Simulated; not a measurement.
# EuIn (P4/mmm): convergence with k mesh

Aim: find how far k mesh must go before the results for EuIn settle, at r2SCAN. This setting moves, with any that are tied to it; all else stays.

Everything below comes from runs of the program. Logs are shortened: lines on timing, memory, paths and dates and some standing lists are left out, and cuts for length are marked.

**1. Starting point**

The structure is tetragonal, space group P4/mmm (No. 123). The conventional cell has a = 3.795 Å, b = 3.795 Å, c = 4.301 Å, α = 90.00°, β = 90.00°, γ = 90.00°. Around Eu (site symmetry 4/mmm) lie 8 In at 3.44 Å and 4 Eu at 3.79 Å. Around In (site symmetry 4/mmm) lie 8 Eu at 3.44 Å and 4 In at 3.79 Å.

The cell comes from a database or a generator and needn't be the stable form of this composition.

**2. With k mesh 2 × 2 × 2**

The input, input.yaml:

```yaml
crystal:
  lattice:
    - [3.794564, 0.0, 0.0]
    - [0.0, 3.794564, 0.0]
    - [0.0, 0.0, 4.300742]
  atoms:
    - { symbol: Eu, position: [0.0, 0.0, 0.0], spin: 7.0, spin_axis: [0.0, 0.0, 7.0] }
    - { symbol: In, position: [0.5, 0.5, 0.5] }
hamiltonian:
  xc: r2scan
  pseudopotentials: { kind: paw_fr }
magnetization:
  noncollinear: true
  spin_orbit: true
kpoints:
  mp_grid: { grid: [2, 2, 2] }
scf:
  occupations: { method: fermi_dirac, width: 0.1 }
output:
  forces: true
  stress: true
  eigenvalues: true
```

Potentials or basis: built-in PAW.

On the command line:

```bash
dft run input.yaml --threads 2 --pin off --max-ram 5632MiB --backend cpu --events-out ev --progress --plain --runs-dir out
```

Run time: 28 s. Hardware: 2 threads of Arm Neoverse V2, shared host; peak memory 0.67 GiB.

What came out:

- Free energy: -14365.9729 eV
- Pressure: 1.0 GPa
- Band gap on the k mesh: none (metal or under the smearing width)
- Net moment: 7.00 μB per cell
- Absolute moment: 7.13 μB per cell

**3. With k mesh 3 × 3 × 3**

input.yaml, as its differences from that of step 2:

```diff
@@ -15,3 +15,3 @@
 kpoints:
-  mp_grid: { grid: [2, 2, 2] }
+  mp_grid: { grid: [3, 3, 3] }
 scf:
```

Potentials or basis: built-in PAW.

On the command line:

```bash
dft run input.yaml --threads 2 --pin off --max-ram 5632MiB --backend cpu --events-out ev --progress --plain --runs-dir out
```

Wall time 25 s (2 threads of Arm Neoverse V2, shared host); peak memory 0.68 GiB.

What came out:

```yaml
Free_energy: -14365.4867 eV
Pressure: -1.6 GPa
Band_gap_on_the_k_mesh: none (metal or under the smearing width)
Net_moment: 6.87 μB per cell
Absolute_moment: 6.91 μB per cell
```

**4. With k mesh 4 × 4 × 3**

input.yaml, as its differences from that of step 3:

```diff
@@ -15,3 +15,3 @@
 kpoints:
-  mp_grid: { grid: [3, 3, 3] }
+  mp_grid: { grid: [4, 4, 3] }
 scf:
```

On the command line:

```bash
dft run input.yaml --threads 2 --pin off --max-ram 5632MiB --backend cpu --events-out ev --progress --plain --runs-dir out
```

Run time: 45 s. Hardware: 2 threads of Arm Neoverse V2, shared host; peak memory 0.73 GiB.

Results:

```
Free energy            : -14365.4223 eV
Pressure               : -0.8 GPa
Band gap on the k mesh : none (metal or under the smearing width)
Net moment             : 7.06 μB per cell
Absolute moment        : 7.09 μB per cell
```

**5. With k mesh 4 × 4 × 4**

input.yaml, as its differences from that of step 4:

```diff
@@ -15,3 +15,3 @@
 kpoints:
-  mp_grid: { grid: [4, 4, 3] }
+  mp_grid: { grid: [4, 4, 4] }
 scf:
```

On the command line:

```bash
dft run input.yaml --threads 2 --pin off --max-ram 5632MiB --backend cpu --events-out ev --progress --plain --runs-dir out
```

Run time: 60 s. Hardware: 2 threads of Arm Neoverse V2, shared host; peak memory 0.75 GiB.

Results:

```
Free energy            : -14365.3662 eV
Pressure               : -1.0 GPa
Band gap on the k mesh : none (metal or under the smearing width)
Net moment             : 7.14 μB per cell
Absolute moment        : 7.15 μB per cell
```

**6. With k mesh 5 × 5 × 5**

input.yaml, as its differences from that of step 5:

```diff
@@ -15,3 +15,3 @@
 kpoints:
-  mp_grid: { grid: [4, 4, 4] }
+  mp_grid: { grid: [5, 5, 5] }
 scf:
```

Potentials or basis: built-in PAW.

On the command line:

```bash
dft run input.yaml --threads 2 --pin off --max-ram 5632MiB --backend cpu --events-out ev --progress --plain --runs-dir out
```

Run time: 56 s. Hardware: 2 threads of Arm Neoverse V2, shared host; peak memory 0.75 GiB.

Results (log left out):

* Free energy: -14365.4431 eV
* Pressure: -0.7 GPa
* Band gap on the k mesh: none (metal or under the smearing width)
* Net moment: 7.08 μB per cell
* Absolute moment: 7.10 μB per cell

**7. With k mesh 6 × 6 × 6**

input.yaml, as its differences from that of step 6:

```diff
@@ -15,3 +15,3 @@
 kpoints:
-  mp_grid: { grid: [5, 5, 5] }
+  mp_grid: { grid: [6, 6, 6] }
 scf:
```

On the command line:

```bash
dft run input.yaml --threads 2 --pin off --max-ram 5632MiB --backend cpu --events-out ev --progress --plain --runs-dir out
```

Run time: 1.9 min. Hardware: 2 threads of Arm Neoverse V2, shared host; peak memory 0.83 GiB.

The run converged. Its results:

```yaml
Free_energy: -14365.4715 eV
Pressure: -0.8 GPa
Band_gap_on_the_k_mesh: none (metal or under the smearing width)
Net_moment: 7.05 μB per cell
Absolute_moment: 7.08 μB per cell
```

**8. With k mesh 8 × 8 × 7**

input.yaml, as its differences from that of step 7:

```diff
@@ -15,3 +15,3 @@
 kpoints:
-  mp_grid: { grid: [6, 6, 6] }
+  mp_grid: { grid: [8, 8, 7] }
 scf:
```

On the command line:

```bash
dft run input.yaml --threads 2 --pin off --max-ram 5632MiB --backend cpu --events-out ev --progress --plain --runs-dir out
```

Wall time 2.5 min (2 threads of Arm Neoverse V2, shared host); peak memory 0.91 GiB.

It converged, with:

```
Free energy            : -14365.4441 eV
Pressure               : -0.8 GPa
Band gap on the k mesh : none (metal or under the smearing width)
Net moment             : 7.08 μB per cell
Absolute moment        : 7.10 μB per cell
```

**9. With k mesh 10 × 10 × 9**

input.yaml, as its differences from that of step 8:

```diff
@@ -15,3 +15,3 @@
 kpoints:
-  mp_grid: { grid: [8, 8, 7] }
+  mp_grid: { grid: [10, 10, 9] }
 scf:
```

Potentials or basis: built-in PAW.

On the command line:

```bash
dft run input.yaml --threads 2 --pin off --max-ram 5632MiB --backend cpu --events-out ev --progress --plain --runs-dir out
```

Wall time 4.2 min (2 threads of Arm Neoverse V2, shared host); peak memory 1.1 GiB.

It converged, with:

- Free energy: -14365.4589 eV
- Pressure: -0.8 GPa
- Band gap on the k mesh: none (metal or under the smearing width)
- Net moment: 7.03 μB per cell
- Absolute moment: 7.06 μB per cell

**10. With k mesh 12 × 12 × 10**

input.yaml, as its differences from that of step 9:

```diff
@@ -15,3 +15,3 @@
 kpoints:
-  mp_grid: { grid: [10, 10, 9] }
+  mp_grid: { grid: [12, 12, 10] }
 scf:
```

Potentials or basis: built-in PAW.

On the command line:

```bash
dft run input.yaml --threads 2 --pin off --max-ram 5632MiB --backend cpu --events-out ev --progress --plain --runs-dir out
```

Log:

```text
Warning: RAYON_NUM_THREADS=2 ignored (pool sized by the plan → 2); use --threads N
band count auto-derived: 44, from the close of a first SCF at 38 (N_el = 30.0; filled up to band 30; 38 by the electrons, moments and atoms)
Engine: dft, aarch64-unknown-linux-gnu
Pseudopotentials: kind: paw_fr
Pseudopotential: Eu, paw_fr, valence charge 17, recommended cutoff 500 eV (meta_gga), Eu.paw#standard-fr
Pseudopotential: In, paw_fr, valence charge 13, recommended cutoff 500 eV (meta_gga), In.paw#standard-fr
Functional definition: r2SCAN
  parameter k0 = 0.174
  parameter k1 = 0.065
  parameter a1 = 4.9479
  exchange = r2scan_x(k0 = k0, k1 = k1, a1 = a1)
  correlation = r2scan_c
Crystal: 2 atoms, lattice volume = 61.925 Å³
Basis set: ecut = 500 eV, 1543 PW (Γ), exchange–correlation on 120×120×128 points (64 copies of the dense FFT grid, shifted against one another)
Bands: 38, of which v1, the nominal top of the filled ones, is band 30 counted from 1 (29 counted from 0)
Symmetry: 8 space group operations + 8 with time reversal
Magnetic group: BNS 123.345 (UNI 1005), of the structure as read, at distance tolerance 4.0e-5 Å
k-points: 168 of 1440 (time reversal used)
Projection manifold: j_resolved (fully-relativistic pseudo-atomic orbitals)
Non-local potential: Eu, projectors of the file, l = 0: 3, l = 1: 4, l = 2: 4, l = 3: 6
Non-local potential: In, projectors of the file, l = 0: 2, l = 1: 4, l = 2: 4, l = 3: 4
PAW form: soft (Blöchl's): semilocal exchange-correlation on the pseudo side does not see the compensation charge
PAW frozen core: Eu, regenerated for the run's functional (the file was generated under x = pbe(κ = 0.804, μ = 0.2195149727645171), c = pbe(β = 0.06672455060314922))
PAW frozen core: In, regenerated for the run's functional (the file was generated under x = pbe(κ = 0.804, μ = 0.2195149727645171), c = pbe(β = 0.06672455060314922))
PAW one-centre angular grid: Eu, 2702 points (default); XC on 224 Gauss nodes
PAW one-centre angular grid: In, 590 points (default); XC on 281 of its mesh's 2783 points in the sphere
Initial density: superposition of atomic densities (chi_scale 0.1, normalization cell)
Starting moments: Σ|m| = 7 μB on 1 of 2 sites
Initial wavefunctions: pseudopotential atomic-orbital guess
Functional: x = r2scan, c = r2scan; τ floored in thin density (d = 2e-4 eV/Å³)
SCF iter   1: F=—  HF=-14361.531444 eV  |F-HF|=—  |Δ(HF+E_count)|=         —  Δρ=4.46e-1  dr2=2.74e0  dr2_τ=2.86e-1  dr2_m=2.82e1  ethr=3.10e-3  |M|=7.73e0 ∫|m|=7.74e0 μB  |m|>n=0.0e0 m-floor=0.0e0 τ_xc=0.0e0  β_m=1.00  ⟨swp⟩=5.5  Hψ=28909  notcnv=0
[... 63 lines left out ...]
  k-point 2: bands = ["-32.4418", "-28.8089", "-12.6789", "-11.9166", "-9.3549", "-8.0758", "-7.4801", "-6.8216", "-4.7874", "-4.7834", "-4.7634", "-4.7605", "-3.9486", "-3.9442", "-3.9146", "-3.9119", "-3.8917", "-3.8866", "3.2594", "3.5134", "9.0540", "9.5694", "9.6944", "9.6966", "9.7971", "9.9555", "9.9833", "10.0858", "10.1134", "10.8855", "11.9931", "12.9025", "12.9038", "13.1848", "13.4393", "13.5494", "13.6529", "15.3365"]
  k-point 167: bands = ["-32.4083", "-28.7619", "-12.8549", "-11.9721", "-9.6692", "-8.3085", "-7.5291", "-7.2364", "-4.7367", "-4.7297", "-4.7193", "-4.7099", "-3.9414", "-3.9369", "-3.8537", "-3.8423", "-3.8361", "-3.8334", "7.5343", "7.6855", "8.3520", "8.3714", "8.4928", "8.6873", "8.7760", "8.8113", "9.5859", "9.7932", "9.8505", "9.9411", "9.9817", "10.1380", "10.2960", "14.5556", "14.6176", "15.2414", "15.2777", "15.5722"]
Bands: 44, of which v1, the nominal top of the filled ones, is band 30 counted from 1 (29 counted from 0)
Projection manifold: j_resolved (fully-relativistic pseudo-atomic orbitals)
Initial density: handed on by an earlier stage of this run
Starting moments: Σ|m| = 7 μB on 1 of 2 sites; this step starts from the density that it was given
iter 1 solved again at ethr=1.13e-7 eV; its pass at ethr=3.10e-3 eV (dr2=3.40e-5 eV) is discarded
SCF iter   1: F=—  HF=-14365.454904 eV  |F-HF|=—  |Δ(HF+E_count)|=         —  Δρ=4.37e-6  dr2=1.02e-8  dr2_τ=5.99e-11  dr2_m=2.35e-9  ethr=1.13e-7  |M|=7.03e0 ∫|m|=7.05e0 μB  |m|>n=0.0e0 m-floor=0.0e0 τ_xc=9.4e-4  β_m=1.20  ⟨swp⟩=3.9  Hψ=59703  notcnv=0
eigensolver tolerance schedule: the retry pair's looser diagonalisation over-reported the residual by 3321.45 of it (diagonalisation noise at 0.14 of the residual, at the tolerance the schedule requests for it); recorded, not acted on — ethr = c·dr2/N_el stays at c = 1.0e-1
preconditioner: auto → Kerker (q_TF=auto, 2.418 Å⁻¹)  [metal: Δε(μ)=0.003 eV  Ē_g=13.960 eV  σ=0.100 eV  W_gap=0.01  n_scr=18 (ndim 8)  ℏωp=25.0 eV  f_vac=0.000  D(μ)=2.23/eV (n_scr^D=18)]
spin=Noncollinear: Kerker preconditioning applied to the charge; magnetization (m_x, m_y, m_z) channels mix plain (no charge-response kernel on spin).
SCF iter   2: F=-14365.454904 eV  HF=-14365.454904 eV  |F-HF|=3.59e-8  |Δ(HF+E_count)|=   1.65e-8  Δρ=7.29e-6  dr2=8.94e-9  dr2_τ=2.64e-10  dr2_m=7.55e-9  ethr=3.41e-11  |M|=7.03e0 ∫|m|=7.05e0 μB  |m|>n=0.0e0 m-floor=0.0e0 τ_xc=9.4e-4  ⟨swp⟩=12.1  Hψ=39509  notcnv=0
SCF 2 converged in 2 iterations: F = -14365.454904 eV  dr2 = 8.94e-9
SCF converged after 23 iterations (21 of them on 38 bands)
Stability not checked: this state was not tested for a lower state beside it, because the mixer in use, unlike msr1, does not test its closes by its own steps (another_mixer; see scf.mixing.algorithm and scf.lower_state_search)
Magnetization: |M| = 7.0309 μB,  M = (-0.0000, +0.0000, +7.0309) μB
Absolute magnetization: 7.0507 μB (∫|m|, with the PAW one-centre terms)
  site 0: m = (-0.0000, +0.0000, +6.8317) μB, |m| = 6.8317 μB  (R = 1.42 Å)
  site 1: m = (+0.0000, -0.0000, +0.0137) μB, |m| = 0.0137 μB  (R = 1.42 Å)
Free energy (F): -14365.454904 eV
Harris-Foulkes:  -14365.454904 eV  (|F-HF|=3.59e-8)
Internal energy: -14365.371060 eV  (E = F + TS)
E sigma→0 (E₀):  -14365.412982 eV
Entropy (-TS):   -0.083845 eV (-41.922 meV/atom)
Fermi energy:    10.459017 eV
--- Per-component energies (eV) ---
  E_band       = -53.979860
  E_kinetic    = 594.406592
  E_local      = -3067.998240  (includes V_loc(G=0)·N_el)
  E_nonlocal   = 836.850292
  E_hartree    = 1212.389724
  E_xc         = -372.534044
  E_vxc        = -333.386463  (∫ρ·V_xc dr)
  E_paw        = -10560.656480  (= ΣΔE_a)
  E_vpaw       = -529.518292  (= ΣTr[D̂ρ^β])
  E_aug_tail   = 0.000008  (compensation charges beyond the density's cutoff)
  E_vtau       = 20.881753  (kinetic-family band-sum trace: ∫τ·v_τ [+ j·A + Jᵃ·Aᵃ] dr)
  E_ewald      = -3009.083535
  E_core_change = 1.254623  (= ΣΔE_core)
  E_smearing   = -0.083845  (= −TS)
  E_closure    = 0.000000  (closes the sum)
  Σ components = -14365.454904   (vs F -14365.454904, Δ=0.00e0)
--- Forces (eV/Å), atoms counted from 1 ---
  atom   1  Eu     0.00000000     0.00000000     0.00000000
  atom   2  In     0.00000000     0.00000000     0.00000000
  max |Σ_I F_I| component: 4.77e-18 eV/Å
--- Stress (GPa, compression-positive) ---
       -0.373746       0.000000       0.000000
        0.000000      -0.373746       0.000000
        0.000000       0.000000      -1.747742
  P = ⅓ Tr σ = -0.8317 GPa (-8.317 kbar)
--- Band table (eV; the first three rows and the last of 168) ---
  k-point 0: bands = ["-32.4429", "-28.8105", "-12.6767", "-11.8951", "-9.3560", "-8.0560", "-7.4204", "-6.8193", "-4.7888", "-4.7863", "-4.7721", "-4.7702", "-3.9502", "-3.9470", "-3.9250", "-3.9228", "-3.8936", "-3.8922", "2.8604", "3.1047", "9.5631", "9.7020", "9.7801", "9.8082", "9.9658", "10.0910", "10.1018", "10.5848", "10.7879", "11.4136", "11.8651", "12.3022", "12.3357", "14.0372", "14.2470", "14.3336", "14.5967", "14.6277", "14.7350", "15.3183", "15.8433", "15.9330", "15.9398", "16.0746"]
  k-point 1: bands = ["-32.4426", "-28.8101", "-12.6773", "-11.9010", "-9.3557", "-8.0616", "-7.4371", "-6.8199", "-4.7884", "-4.7855", "-4.7697", "-4.7675", "-3.9498", "-3.9462", "-3.9222", "-3.9198", "-3.8931", "-3.8907", "2.9627", "3.2103", "9.5648", "9.6998", "9.7221", "9.7846", "9.9703", "10.0894", "10.1041", "10.2368", "10.7686", "10.8145", "11.8990", "12.4865", "12.7732", "13.6438", "13.8253", "13.8632", "14.1037", "15.3160", "15.3252", "15.6028", "15.8050", "15.8179", "16.0241", "16.1416"]
  k-point 2: bands = ["-32.4418", "-28.8089", "-12.6790", "-11.9165", "-9.3549", "-8.0758", "-7.4801", "-6.8215", "-4.7874", "-4.7834", "-4.7634", "-4.7605", "-3.9486", "-3.9442", "-3.9146", "-3.9119", "-3.8917", "-3.8867", "3.2594", "3.5134", "9.0540", "9.5694", "9.6945", "9.6966", "9.7972", "9.9556", "9.9834", "10.0858", "10.1135", "10.8855", "11.9931", "12.9025", "12.9038", "13.1848", "13.4393", "13.5494", "13.6529", "15.3365", "15.7210", "15.7547", "16.1007", "16.2109", "16.2524", "16.2687"]
  k-point 167: bands = ["-32.4083", "-28.7619", "-12.8549", "-11.9721", "-9.6693", "-8.3085", "-7.5290", "-7.2364", "-4.7367", "-4.7297", "-4.7194", "-4.7099", "-3.9415", "-3.9369", "-3.8538", "-3.8423", "-3.8361", "-3.8335", "7.5343", "7.6855", "8.3520", "8.3714", "8.4928", "8.6873", "8.7760", "8.8113", "9.5860", "9.7933", "9.8506", "9.9411", "9.9818", "10.1381", "10.2961", "14.5556", "14.6176", "15.2414", "15.2777", "15.5722", "15.5740", "15.6106", "16.1805", "16.1818", "16.3059", "16.5256"]
```

It took 6.7 min on 2 threads of Arm Neoverse V2, shared host; peak memory 1.4 GiB.

What came out:

```yaml
Free_energy: -14365.4549 eV
Pressure: -0.8 GPa
Band_gap_on_the_k_mesh: none (metal or under the smearing width)
Net_moment: 7.03 μB per cell
Absolute_moment: 7.05 μB per cell
```

**11. Summary**

```csv
k mesh,"energy less the tightest run, at zero smearing (meV/atom)",pressure (GPa),absolute moment (μB),SCF cycles,CPU time (s),peak memory (GiB)
2 × 2 × 2,-251.94,1.01,7.13,26,53,0.67
3 × 3 × 3,-13.11,-1.57,6.91,22,48,0.68
4 × 4 × 3,18.26,-0.77,7.09,26,87,0.73
4 × 4 × 4,47.40,-0.99,7.15,23,120,0.75
5 × 5 × 5,5.34,-0.75,7.10,23,110,0.75
6 × 6 × 6,-9.68,-0.83,7.08,23,220,0.83
8 × 8 × 7,6.56,-0.81,7.10,23,300,0.91
10 × 10 × 9,-2.83,-0.85,7.06,23,500,1.1
12 × 12 × 10,0.00,-0.83,7.05,23,800,1.4
```

Against the tightest run, the pressure stays within 0.1 GPa from 5 × 5 × 5 on; the absolute moment stays within 0.02 μB from 10 × 10 × 9 on. Not settled before the last step: the energy (to 1 meV/atom). Meshes of other sizes hit other points, so gaps and Fermi surfaces needn't settle smoothly. The tightest run that finished is the yardstick and may itself not be fully converged.

Caveats: the magnetic or orbital state may not be the lowest; without U or exact exchange the f levels are misplaced, which can shift volumes; the PAW data sets come from PBE, with cores solved anew for the run's functional, which leaves a small shift of forces and pressure.
